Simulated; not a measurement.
# La3In: response to strain

La3In is deformed so: zz strain of +1 %. What stress and forces result, by LAPW, PAW and all-electron datasets made for the crystal?

Method: DFT PBEsol, scalar-relativistic.

## (1) The structure to begin with

Symmetry: Pm-3m, No. 221, cubic system. Conventional cell: a = 5.085 Å, b = 5.085 Å, c = 5.085 Å, α = 90.00°, β = 90.00°, γ = 90.00°. La (site symmetry 4/mmm) has 8 La at 3.60 Å and 4 In at 3.60 Å in its first shell of neighbours. Around In (site symmetry m-3m) lie 12 La at 3.60 Å.

As a file:

```cif
data_structure
_symmetry_space_group_name_H-M 'P 1'
_symmetry_Int_Tables_number 1
_cell_length_a 5.0854
_cell_length_b 5.0854
_cell_length_c 5.0854
_cell_angle_alpha 90.000
_cell_angle_beta 90.000
_cell_angle_gamma 90.000
_cell_volume 131.52
loop_
_atom_site_label
_atom_site_type_symbol
_atom_site_fract_x
_atom_site_fract_y
_atom_site_fract_z
_atom_site_occupancy
La1 La 0.00000 0.50000 0.50000 1
La2 La 0.50000 0.00000 0.50000 1
La3 La 0.50000 0.50000 0.00000 1
In1 In 0.00000 0.00000 0.00000 1
```

Atoms are numbered in the order of the input: La1, La2, La3, In4.

## (2) After the deformation

Space group Pm-3m before, P4/mmm after.

## (3) All-electron LAPW

input.yaml

```yaml
crystal:
  lattice:
    - [5.0854, 0.0, 0.0]
    - [0.0, 5.0854, 0.0]
    - [0.0, 0.0, 5.136254]
  atoms:
    - { symbol: La, position: [0.0, 0.5, 0.5] }
    - { symbol: La, position: [0.5, 0.0, 0.5] }
    - { symbol: La, position: [0.5, 0.5, 0.0] }
    - { symbol: In, position: [0.0, 0.0, 0.0] }
kpoints:
  mp_grid: { grid: [7, 7, 7] }
  band_path:
    path:
      - [0.0, 0.0, 0.0]
      - [0.0, 0.5, 0.0]
      - [0.5, 0.5, 0.0]
      - [0.0, 0.0, 0.0]
      - [0.0, 0.0, 0.5]
      - [0.0, 0.5, 0.5]
      - [0.5, 0.5, 0.5]
      - [0.0, 0.0, 0.5]
      - [0.0, 0.5, 0.0]
    npoints: 5
scf:
  occupations: { method: fermi_dirac, width: 0.05 }
hamiltonian:
  xc: pbesol
  pseudopotentials: { kind: all_electron, lapw: { basis_error: 0.001 } }
output:
  forces: true
  stress: true
  eigenvalues: true
```

Started as:

```bash
> dft run input.yaml --threads 1 --pin off --max-ram 4096MiB --backend cpu --events-out ev --progress --plain --runs-dir out
```

Output:

```text
LAPW: plane waves up to 5.908 Å⁻¹, error target 1.0e-3 eV per atom; small_component_spin mean_spin; In in spheres of 1.822 Å, 21 of its electrons in bands, Dirac shells []; La in spheres of 1.773 Å, 27 of its electrons in bands, Dirac shells []
Engine: dft
Pseudopotentials: kind: all_electron
Pseudopotential: La, LAPW, valence charge 27, Koelling and Harmon's equation, gaussian nucleus
Pseudopotential: In, LAPW, valence charge 21, Koelling and Harmon's equation, gaussian nucleus
Functional definition: PBEsol
  exchange = pbesol_x
  correlation = pbesol_c
Crystal: 4 atoms, lattice volume = 132.830 Å³
Basis set: ecut = 132.98820069296713 eV, 461 PW (Γ), exchange–correlation at level 2
Bands: 62, of which v1, the nominal top of the filled ones, is band 51 counted from 1 (50 counted from 0)
Symmetry: 16 space group operations
Space group: P4/mmm (ITA 123), of the structure as read, at distance tolerance 5.1e-5 Å
k-points: 40 of 343
Non-local potential: La, projectors of the file, none
Non-local potential: In, projectors of the file, none
Initial density: superposition of atomic densities (chi_scale 0.1, normalization cell, long waves kept (reshape's long-wave potential 0.00 eV rms))
Initial wavefunctions: plane waves of lowest kinetic energy (no species holds an atomic orbital)
Functional: x = pbesol(κ = 0.804, μ = 0.12345679012345678), c = pbesol(β = 0.046)
iter 1 solved again at ethr=4.71e-4 eV; its pass at ethr=1.00e-1 eV (dr2=4.81e-1 eV) is discarded
SCF iter   1: F=—  HF=-853033.272547 eV  |F-HF|=—  |Δ(HF+E_count)|=         —  Δρ=8.95e-3  dr2=4.81e-1  ethr=4.71e-4  ⟨swp⟩=3.0  Hψ=16109  notcnv=0
preconditioner: auto → Kerker (q_TF=auto, 2.611 Å⁻¹)  [metal: Δε(μ)=0.010 eV  Ē_g=12.292 eV  σ=0.050 eV  W_gap=0.05  n_scr=32 (ndim 8)  ℏωp=20.4 eV  f_vac=0.000  D(μ)=6.25/eV (n_scr^D=56)]
SCF iter   2: F=—  HF=-853033.056371 eV  |F-HF|=—  |Δ(HF+E_count)|=   2.16e-1  Δρ=5.04e-3  dr2=9.05e-2  ethr=4.71e-4  ⟨swp⟩=3.0  Hψ=8470  notcnv=0
SCF iter   3: F=—  HF=-853033.034932 eV  |F-HF|=—  |Δ(HF+E_count)|=   2.14e-2  Δρ=3.73e-3  dr2=5.09e-2  ethr=8.87e-5  ⟨swp⟩=2.0  Hψ=8124  notcnv=0
SCF iter   4: F=—  HF=-853033.029806 eV  |F-HF|=—  |Δ(HF+E_count)|=         —  Δρ=2.26e-3  dr2=1.81e-2  ethr=4.99e-5  ⟨swp⟩=2.5  Hψ=7873  notcnv=0
the basis was enlarged: its passes take 268.6 KiB over the memory plan, 1 of 1 planned eigensolver slots
SCF iter   5: F=—  HF=-853033.023323 eV  |F-HF|=—  |Δ(HF+E_count)|=   6.48e-3  Δρ=7.50e-4  dr2=2.46e-3  ethr=1.78e-5  ⟨swp⟩=3.0  Hψ=8205  notcnv=0
SCF iter   6: F=—  HF=-853033.023186 eV  |F-HF|=—  |Δ(HF+E_count)|=   1.37e-4  Δρ=2.83e-4  dr2=3.11e-4  ethr=2.41e-6  ⟨swp⟩=3.0  Hψ=8277  notcnv=0
SCF iter   7: F=—  HF=-853033.022738 eV  |F-HF|=—  |Δ(HF+E_count)|=   4.47e-4  Δρ=1.32e-4  dr2=6.25e-5  ethr=3.05e-7  ⟨swp⟩=3.0  Hψ=8208  notcnv=0
SCF iter   8: F=—  HF=-853033.022738 eV  |F-HF|=—  |Δ(HF+E_count)|=   1.72e-7  Δρ=6.71e-5  dr2=2.54e-5  ethr=6.13e-8  ⟨swp⟩=2.0  Hψ=8100  notcnv=0
SCF iter   9: F=—  HF=-853033.022735 eV  |F-HF|=—  |Δ(HF+E_count)|=   2.98e-6  Δρ=3.62e-5  dr2=8.80e-6  ethr=2.49e-8  ⟨swp⟩=2.6  Hψ=8128  notcnv=0
SCF iter  10: F=—  HF=-853033.022733 eV  |F-HF|=—  |Δ(HF+E_count)|=   2.06e-6  Δρ=2.05e-5  dr2=1.67e-6  ethr=8.62e-9  ⟨swp⟩=2.3  Hψ=8110  notcnv=0
iter 11 solved again at ethr=4.92e-11 eV; its pass at ethr=1.64e-9 eV (dr2=5.02e-8 eV) is discarded
SCF iter  11: F=-853033.022733 eV  HF=-853033.022733 eV  |F-HF|=4.42e-8  |Δ(HF+E_count)|=   2.22e-7  Δρ=3.28e-6  dr2=4.85e-8  ethr=4.92e-11  ⟨swp⟩=2.9  Hψ=13338  notcnv=0
SCF 1 converged in 11 iterations: F = -853033.022733 eV  dr2 = 4.85e-8
NSCF: frozen V_eff on 41 k-points
SCF converged after 11 iterations
Free energy (F): -853033.022733 eV
Harris-Foulkes:  -853033.022733 eV  (|F-HF|=4.42e-8)
Internal energy: -853032.974686 eV  (E = F + TS)
E sigma→0 (E₀):  -853032.998709 eV
Entropy (-TS):   -0.048047 eV (-12.012 meV/atom)
Fermi energy:    14.219134 eV
--- Per-component energies (eV) ---
  E_band       = -6247.434893
  E_kinetic    = 908034.569135
  E_xc         = -20661.241082
  E_electrostatic = -1740406.302738  (all electrons and nuclei)
  E_smearing   = -0.048047  (= −TS)
  E_closure    = 0.000000  (closes the sum)
  E_atoms      = -853012.873490  (free atoms, spherical and without spin; not in F)
  Σ components = -853033.022733   (vs F -853033.022733, Δ=0.00e0)
  Basis errors (estimates in eV, not in F): energy 2.1e-4 per atom: plane waves 1.7e-4 (8.8e-5 summed), levels above the bands 4.7e-18, relativity 4.2e-9, radial functions 3.5e-5, core shells 5.5e-7; eigenvalues (radial functions only) 7.7e-7; not estimated: angular momenta, meshes, grids; target (lapw.basis_error) 1.0e-3; muffin-tin radii In 1.822 Å, La 1.773 Å
--- Forces (eV/Å), atoms counted from 1 ---
  atom   1  La    -0.00000000     0.00000000     0.00000000
  atom   2  La    -0.00000000     0.00000000     0.00000000
  atom   3  La     0.00000000    -0.00000000     0.00000000
  atom   4  In    -0.00000000     0.00000000     0.00000000
  max |Σ_I F_I| component: 6.93e-31 eV/Å
--- Stress (GPa, compression-positive) ---
       -2.863903       0.000000       0.000000
        0.000000      -2.863903       0.000000
        0.000000       0.000000      -3.128030
  P = ⅓ Tr σ = -2.9519 GPa (-29.519 kbar)
--- Band table (eV; the first three rows and the last of 40) ---
  k-point 0: bands = ["-178.6930", "-178.6880", "-178.6880", "-178.6807", "-178.6807", "-178.6806", "-178.6806", "-178.6794", "-178.6794", "-100.2926", "-82.8283", "-82.8251", "-82.8251", "-82.8230", "-82.8230", "-82.8211", "-82.8210", "-82.8204", "-82.8203", "-82.8201", "-82.8192", "-82.8192", "-82.8115", "-82.8115", "-82.8110", "-58.8057", "-58.8049", "-58.8049", "-18.6299", "-18.3344", "-18.3291", "-2.8351", "-2.8314", "-2.8314", "-2.0138", "-2.0138", "-2.0090", "-1.5947", "-1.5903", "-1.5903", "0.5410", "0.5422", "0.5422", "0.5515", "0.5528", "8.4106", "11.6213", "13.3268", "13.3642", "13.3894", "13.3894", "13.3993", "14.9822", "15.0214", "15.0214", "15.6215", "15.9624", "15.9824", "15.9824", "16.0262", "16.0262", "16.0326"]
  k-point 1: bands = ["-178.6930", "-178.6880", "-178.6880", "-178.6807", "-178.6807", "-178.6806", "-178.6806", "-178.6794", "-178.6794", "-100.2926", "-82.8283", "-82.8251", "-82.8251", "-82.8230", "-82.8230", "-82.8211", "-82.8210", "-82.8204", "-82.8203", "-82.8201", "-82.8192", "-82.8192", "-82.8115", "-82.8115", "-82.8110", "-58.8057", "-58.8049", "-58.8049", "-18.6175", "-18.3473", "-18.3289", "-2.8014", "-2.8014", "-2.7865", "-2.0301", "-2.0301", "-2.0194", "-1.6723", "-1.6156", "-1.6156", "0.5411", "0.5481", "0.5481", "0.5533", "0.5576", "8.5573", "11.8030", "13.1250", "13.4431", "13.4510", "13.4510", "13.5515", "14.8696", "14.9669", "14.9669", "15.5670", "15.8994", "15.9827", "15.9827", "16.0249", "16.0249", "16.0255"]
  k-point 2: bands = ["-178.6930", "-178.6880", "-178.6880", "-178.6807", "-178.6807", "-178.6806", "-178.6806", "-178.6794", "-178.6794", "-100.2926", "-82.8283", "-82.8251", "-82.8251", "-82.8230", "-82.8230", "-82.8211", "-82.8210", "-82.8204", "-82.8203", "-82.8201", "-82.8192", "-82.8192", "-82.8115", "-82.8115", "-82.8110", "-58.8057", "-58.8049", "-58.8049", "-18.5840", "-18.3821", "-18.3285", "-2.7236", "-2.7236", "-2.6452", "-2.0794", "-2.0794", "-2.0427", "-1.8775", "-1.6700", "-1.6700", "0.5414", "0.5575", "0.5614", "0.5614", "0.5682", "8.9423", "12.2292", "12.5626", "13.5344", "13.5344", "13.5535", "14.0640", "14.9639", "15.0070", "15.0070", "15.4227", "15.6891", "15.9377", "15.9377", "15.9786", "16.0458", "16.0458"]
  k-point 39: bands = ["-178.6930", "-178.6880", "-178.6880", "-178.6807", "-178.6807", "-178.6806", "-178.6806", "-178.6794", "-178.6794", "-100.2926", "-82.8283", "-82.8251", "-82.8251", "-82.8230", "-82.8230", "-82.8210", "-82.8210", "-82.8204", "-82.8202", "-82.8202", "-82.8192", "-82.8192", "-82.8115", "-82.8115", "-82.8110", "-58.8057", "-58.8049", "-58.8049", "-18.4396", "-18.4253", "-18.4235", "-3.2385", "-2.7188", "-2.6916", "-2.6858", "-1.6985", "-1.6745", "-1.6150", "-1.6132", "-1.5992", "0.5454", "0.5463", "0.5466", "0.5657", "0.5680", "9.0112", "12.9531", "13.2209", "13.2440", "14.1878", "14.3790", "14.3833", "15.3679", "15.3855", "15.4076", "15.6655", "15.6898", "15.8446", "15.8756", "15.9323", "15.9397", "16.0533"]
```

It took 35 s on 1 thread of Intel Xeon 6975P-C (Granite Rapids), shared host; peak memory 0.56 GiB.

This run gives: pressure -2.95 GPa; no gap.

## (4) Frozen-core PAW

input.yaml

```yaml
crystal:
  lattice:
    - [5.0854, 0.0, 0.0]
    - [0.0, 5.0854, 0.0]
    - [0.0, 0.0, 5.136254]
  atoms:
    - { symbol: La, position: [0.0, 0.5, 0.5] }
    - { symbol: La, position: [0.5, 0.0, 0.5] }
    - { symbol: La, position: [0.5, 0.5, 0.0] }
    - { symbol: In, position: [0.0, 0.0, 0.0] }
kpoints:
  mp_grid: { grid: [7, 7, 7] }
scf:
  occupations: { method: fermi_dirac, width: 0.05 }
hamiltonian:
  xc: pbesol
  pseudopotentials: { kind: paw }
output:
  forces: true
  stress: true
  eigenvalues: true
  efg: { contact_densities: true }
```

Started as:

```bash
> dft run input.yaml --threads 1 --pin off --max-ram 4096MiB --backend cpu --events-out ev --progress --plain --runs-dir out
```

Output:

```text
In, La: output.efg is read without spin–orbit coupling, which moves field gradients at and beside such atoms by some per cent and up to a factor of two; PAW files take it under magnetization.noncollinear and magnetization.spin_orbit
Engine: dft
Pseudopotentials: kind: paw
Pseudopotential: La, paw, valence charge 11, recommended cutoff 420 eV (normal)
Pseudopotential: In, paw, valence charge 13, recommended cutoff 420 eV (normal)
Functional definition: PBEsol
  exchange = pbesol_x
  correlation = pbesol_c
Crystal: 4 atoms, lattice volume = 132.830 Å³
Basis set: ecut = 420 eV, 2561 PW (Γ), exchange–correlation on 72×72×72 points (8 copies of the dense FFT grid, shifted against one another)
Bands: 28, of which v1, the nominal top of the filled ones, is band 23 counted from 1 (22 counted from 0)
Symmetry: 16 space group operations
Space group: P4/mmm (ITA 123), of the structure as read, at distance tolerance 5.1e-5 Å
k-points: 40 of 343
Non-local potential: La, projectors of the file, l = 0: 3, l = 1: 2, l = 2: 2, l = 3: 3
Non-local potential: In, projectors of the file, l = 0: 2, l = 1: 2, l = 2: 2, l = 3: 2
PAW form: soft (Blöchl's): semilocal exchange-correlation on the pseudo side does not see the compensation charge
PAW frozen core: La, regenerated for the run's functional, and the local potential with it (the file was generated under x = pbe(κ = 0.804, μ = 0.2195149727645171), c = pbe(β = 0.06672455060314922))
PAW frozen core: In, regenerated for the run's functional, and the local potential with it (the file was generated under x = pbe(κ = 0.804, μ = 0.2195149727645171), c = pbe(β = 0.06672455060314922))
PAW one-centre angular grid: La, 590 points (default); XC on 64 Gauss nodes
PAW one-centre angular grid: In, 590 points (default); XC on 64 Gauss nodes
Initial density: superposition of atomic densities (neutral atoms: chi_scale 0, normalization atom), corrected by the library's trained network
Initial wavefunctions: pseudopotential atomic-orbital guess
Functional: x = pbesol(κ = 0.804, μ = 0.12345679012345678), c = pbesol(β = 0.046)
SCF iter   1: F=—  HF=-24010.481085 eV  |F-HF|=—  |Δ(HF+E_count)|=         —  Δρ=4.00e-3  dr2=4.39e-2  ethr=1.77e-3  ⟨swp⟩=5.3  Hψ=5153  notcnv=0
preconditioner: auto → Kerker (q_TF=auto, 2.286 Å⁻¹)  [metal: Δε(μ)=0.003 eV  Ē_g=12.103 eV  σ=0.050 eV  W_gap=0.02  n_scr=26 (ndim 8)  ℏωp=20.4 eV  f_vac=0.000  D(μ)=6.32/eV (n_scr^D=56)]
SCF iter   2: F=—  HF=-24010.473027 eV  |F-HF|=—  |Δ(HF+E_count)|=   8.06e-3  Δρ=2.53e-3  dr2=1.90e-2  ethr=9.53e-5  ⟨swp⟩=2.5  Hψ=2056  notcnv=0
SCF iter   3: F=—  HF=-24010.468768 eV  |F-HF|=—  |Δ(HF+E_count)|=   4.26e-3  Δρ=5.71e-4  dr2=4.14e-4  ethr=4.12e-5  ⟨swp⟩=2.4  Hψ=1801  notcnv=0
SCF iter   4: F=—  HF=-24010.468697 eV  |F-HF|=—  |Δ(HF+E_count)|=   7.02e-5  Δρ=2.14e-4  dr2=4.56e-5  ethr=8.99e-7  ⟨swp⟩=2.0  Hψ=1578  notcnv=0
SCF iter   5: F=—  HF=-24010.468709 eV  |F-HF|=—  |Δ(HF+E_count)|=   1.13e-5  Δρ=5.05e-5  dr2=4.37e-6  ethr=9.90e-8  ⟨swp⟩=2.0  Hψ=1723  notcnv=0
SCF iter   6: F=—  HF=-24010.468709 eV  |F-HF|=—  |Δ(HF+E_count)|=   9.47e-8  Δρ=1.32e-5  dr2=1.69e-7  ethr=9.50e-9  ⟨swp⟩=2.0  Hψ=1626  notcnv=0
SCF iter   7: F=-24010.468709 eV  HF=-24010.468709 eV  |F-HF|=2.62e-10  |Δ(HF+E_count)|=   2.45e-8  Δρ=1.74e-6  dr2=2.91e-9  ethr=2.17e-10  ⟨swp⟩=9.3  Hψ=5266  notcnv=0
SCF 1 converged in 7 iterations: F = -24010.468709 eV  dr2 = 2.91e-9
SCF converged after 7 iterations
Free energy (F): -24010.468709 eV
Harris-Foulkes:  -24010.468709 eV  (|F-HF|=2.62e-10)
Internal energy: -24010.420581 eV  (E = F + TS)
E sigma→0 (E₀):  -24010.444645 eV
Entropy (-TS):   -0.048127 eV (-12.032 meV/atom)
Fermi energy:    11.043357 eV
--- Per-component energies (eV) ---
  E_band       = -139.298557
  E_kinetic    = 821.395154
  E_local      = -2139.908262  (includes V_loc(G=0)·N_el)
  E_nonlocal   = 655.978110
  E_hartree    = 779.774167
  E_xc         = -628.717428
  E_vxc        = -541.894202  (∫ρ·V_xc dr)
  E_paw        = -20067.689350  (= ΣΔE_a)
  E_vpaw       = -494.416794  (= ΣTr[D̂ρ^β])
  E_aug_tail   = 0.000024  (compensation charges beyond the density's cutoff)
  E_ewald      = -3431.997426
  E_core_change = 0.744431  (= ΣΔE_core)
  E_smearing   = -0.048127  (= −TS)
  E_closure    = 0.000000  (closes the sum)
  Σ components = -24010.468709   (vs F -24010.468709, Δ=0.00e0)
--- Forces (eV/Å), atoms counted from 1 ---
  atom   1  La     0.00000000     0.00000000     0.00000000
  atom   2  La     0.00000000    -0.00000000     0.00000000
  atom   3  La     0.00000000     0.00000000     0.00000000
  atom   4  In    -0.00000000     0.00000000     0.00000000
  max |Σ_I F_I| component: 2.50e-29 eV/Å
--- Stress (GPa, compression-positive) ---
       -2.892146       0.000000       0.000000
        0.000000      -2.892146       0.000000
        0.000000       0.000000      -3.156703
  P = ⅓ Tr σ = -2.9803 GPa (-29.803 kbar)
--- PAW observables at the nuclei: V_zz in 10²¹ V/m², potentials from the cell's mean, atoms counted from 1 ---
  atom   1  La V_zz =   +12.128363   η = 0.0389   by run symmetry: allowed
            electrostatic potential = -9876.360354 V   contact ρ = 2244056.520511 e/Å³
  atom   2  La V_zz =   +12.128363   η = 0.0389   by run symmetry: allowed
            electrostatic potential = -9876.360354 V   contact ρ = 2244056.520511 e/Å³
  atom   3  La V_zz =   +13.047954   η = 0.0000   by run symmetry: allowed
            electrostatic potential = -9876.358455 V   contact ρ = 2244056.558010 e/Å³
  atom   4  In V_zz =    +0.367651   η = 0.0000   by run symmetry: allowed
            electrostatic potential = -7941.631356 V   contact ρ = 1131379.847698 e/Å³
--- Band table (eV; the first three rows and the last of 40) ---
  k-point 0: bands = ["-21.8092", "-21.5140", "-21.5087", "-6.0112", "-6.0076", "-6.0076", "-5.1904", "-5.1904", "-5.1855", "-4.7717", "-4.7671", "-4.7671", "-2.6416", "-2.6405", "-2.6405", "-2.6312", "-2.6298", "5.2363", "8.4464", "10.1524", "10.1898", "10.2154", "10.2154", "10.2252", "11.7991", "11.8378", "11.8378", "12.4233"]
  k-point 1: bands = ["-21.7968", "-21.5269", "-21.5085", "-5.9776", "-5.9776", "-5.9627", "-5.2067", "-5.2067", "-5.1960", "-4.8492", "-4.7924", "-4.7924", "-2.6415", "-2.6346", "-2.6346", "-2.6293", "-2.6250", "5.3830", "8.6280", "9.9504", "10.2690", "10.2767", "10.2767", "10.3770", "11.6887", "11.7852", "11.7852", "12.3709"]
  k-point 2: bands = ["-21.7633", "-21.5616", "-21.5080", "-5.8998", "-5.8998", "-5.8215", "-5.2559", "-5.2559", "-5.2193", "-5.0543", "-4.8468", "-4.8468", "-2.6413", "-2.6252", "-2.6213", "-2.6213", "-2.6144", "5.7679", "9.0542", "9.3879", "10.3598", "10.3598", "10.3791", "10.8890", "11.7838", "11.8267", "11.8267", "12.2314"]
  k-point 39: bands = ["-21.6190", "-21.6047", "-21.6030", "-6.4145", "-5.8950", "-5.8678", "-5.8620", "-4.8754", "-4.8513", "-4.7918", "-4.7900", "-4.7760", "-2.6373", "-2.6364", "-2.6361", "-2.6169", "-2.6146", "5.8368", "9.7784", "10.0463", "10.0694", "11.0114", "11.2021", "11.2064", "12.1866", "12.1936", "12.2257", "12.4887"]
```

Run time: 8.7 s. Hardware: 1 thread of Intel Xeon 6975P-C (Granite Rapids), shared host; peak memory 0.57 GiB.

Result: pressure -2.98 GPa; no gap; Vzz La1 12.13 (η = 0.04), La3 13.05 (η = 0.00), In4 0.37 (η = 0.00) (10²¹ V/m²).

[end of part 1 of 2]
